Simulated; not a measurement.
Geometry optimisation, DFT LDA, scalar-relativistic, plane waves, PAW.

Input:

```yaml
crystal:
  lattice:
    - [5.909857, 0.0, 0.0]
    - [2.954929, 5.118086, 0.0]
    - [0.0, 0.0, 18.031723]
  atoms:
    - { symbol: Mg, position: [0.0, 0.0, 0.05545782] }
    - { symbol: O, position: [0.33333324, 0.83333339, 0.12235905] }
    - { symbol: Mg, position: [-6.0e-08, 0.50000003, 0.05545782] }
    - { symbol: O, position: [0.3333333, 0.33333336, 0.12235905] }
    - { symbol: Mg, position: [0.5, 0.0, 0.05545782] }
    - { symbol: O, position: [0.83333325, 0.83333339, 0.12235905] }
    - { symbol: Mg, position: [0.49999995, 0.50000003, 0.05545782] }
    - { symbol: O, position: [0.8333333, 0.33333336, 0.12235905] }
    - { symbol: Mg, position: [0.6666666, 0.66666671, 0.18926029] }
    - { symbol: O, position: [-6.0e-08, 0.50000003, 0.25616152] }
    - { symbol: Mg, position: [0.66666665, 0.16666668, 0.18926029] }
    - { symbol: O, position: [0.0, 0.0, 0.25616152] }
    - { symbol: Mg, position: [0.16666659, 0.66666671, 0.18926029] }
    - { symbol: O, position: [0.49999995, 0.50000003, 0.25616152] }
    - { symbol: Mg, position: [0.16666665, 0.16666668, 0.18926029] }
    - { symbol: O, position: [0.5, 0.0, 0.25616152] }
    - { symbol: Mg, position: [0.3333333, 0.33333336, 0.32306275] }
    - { symbol: O, position: [0.66666665, 0.16666668, 0.38996399] }
    - { symbol: Mg, position: [0.33333324, 0.83333339, 0.32306275] }
    - { symbol: O, position: [0.6666666, 0.66666671, 0.38996399] }
    - { symbol: Mg, position: [0.8333333, 0.33333336, 0.32306275] }
    - { symbol: O, position: [0.16666665, 0.16666668, 0.38996399] }
    - { symbol: Mg, position: [0.83333325, 0.83333339, 0.32306275] }
    - { symbol: O, position: [0.16666659, 0.66666671, 0.38996399] }
    - { symbol: F, position: [0.61111105, 0.61111115, 0.45263132], spin: 1.0 }
magnetization:
  spin_polarized: true
basis:
  ecutwfc: 420.0
kpoints:
  mp_grid: { grid: [2, 2, 1] }
hamiltonian:
  xc: lda
  pseudopotentials: { kind: paw, paw: { folder: soft_1 } }
scf:
  occupations: { method: gaussian, width: 0.05 }
  lower_state_search: "off"
relax:
  f_tol: 0.03
  max_steps: 60
  adjacent_minimum: "off"
  constraints: [{ sites: [0, 1, 2, 3, 4, 5, 6, 7] }]
```

Command:

```bash
$ dft run input.yaml --threads 4 --pin off --max-ram 10240MiB --backend cpu --events-out ev --progress --plain --runs-dir out
```

Question: Where does it end, and by what steps?

Answer: The forces met the threshold. The force dipped under the threshold on the way, but the program's further checks kept it going. Limits of this set-up: coarse k mesh, thin slab, slab without dipole correction, PAW files made for another functional, a typed lattice constant that wasn't relaxed here. After 7 steps the energy has fallen by 1.950 eV; F25 moved furthest, 0.57 Å.

```csv
step,energy less start (eV),largest force component (eV/Å),accepted
0,0.0000,5.643,yes
1,-1.1341,2.386,yes
2,-1.7959,0.647,yes
3,-1.9298,0.509,yes
4,-1.9422,0.218,yes
5,-1.9490,0.091,yes
6,-1.9504,0.013,yes
7,-1.9504,0.014,yes
```

```xyz
25
Lattice="5.9099 0.0000 0.0000 2.9549 5.1181 0.0000 0.0000 0.0000 18.0317" Properties=species:S:1:pos:R:3
Mg 0.000 0.000 1.000
O 4.432 4.265 2.206
Mg 1.477 2.559 1.000
O 2.955 1.706 2.206
Mg 2.955 0.000 1.000
O 7.387 4.265 2.206
Mg 4.432 2.559 1.000
O 5.910 1.706 2.206
Mg 5.910 3.412 3.521
O 1.465 2.566 4.591
Mg 4.426 0.857 3.540
O 0.000 0.000 4.555
Mg 2.955 3.404 3.540
O 4.445 2.566 4.590
Mg 1.484 0.857 3.540
O 2.955 -0.014 4.591
Mg 2.955 1.706 6.056
O 4.464 0.835 6.875
Mg 4.405 4.280 5.940
O 5.910 3.412 6.833
Mg 5.910 1.675 5.940
O 1.445 0.835 6.875
Mg 7.415 4.281 5.942
O 2.955 3.448 6.875
F 5.909 3.411 8.225
```

Whether the end is a true minimum wasn't checked by a vibrational analysis.

Run time: 98 s on 4 threads of Intel(R) Xeon(R) Platinum 8488C (Sapphire Rapids), on a shared host, peak memory 1.9 GiB.
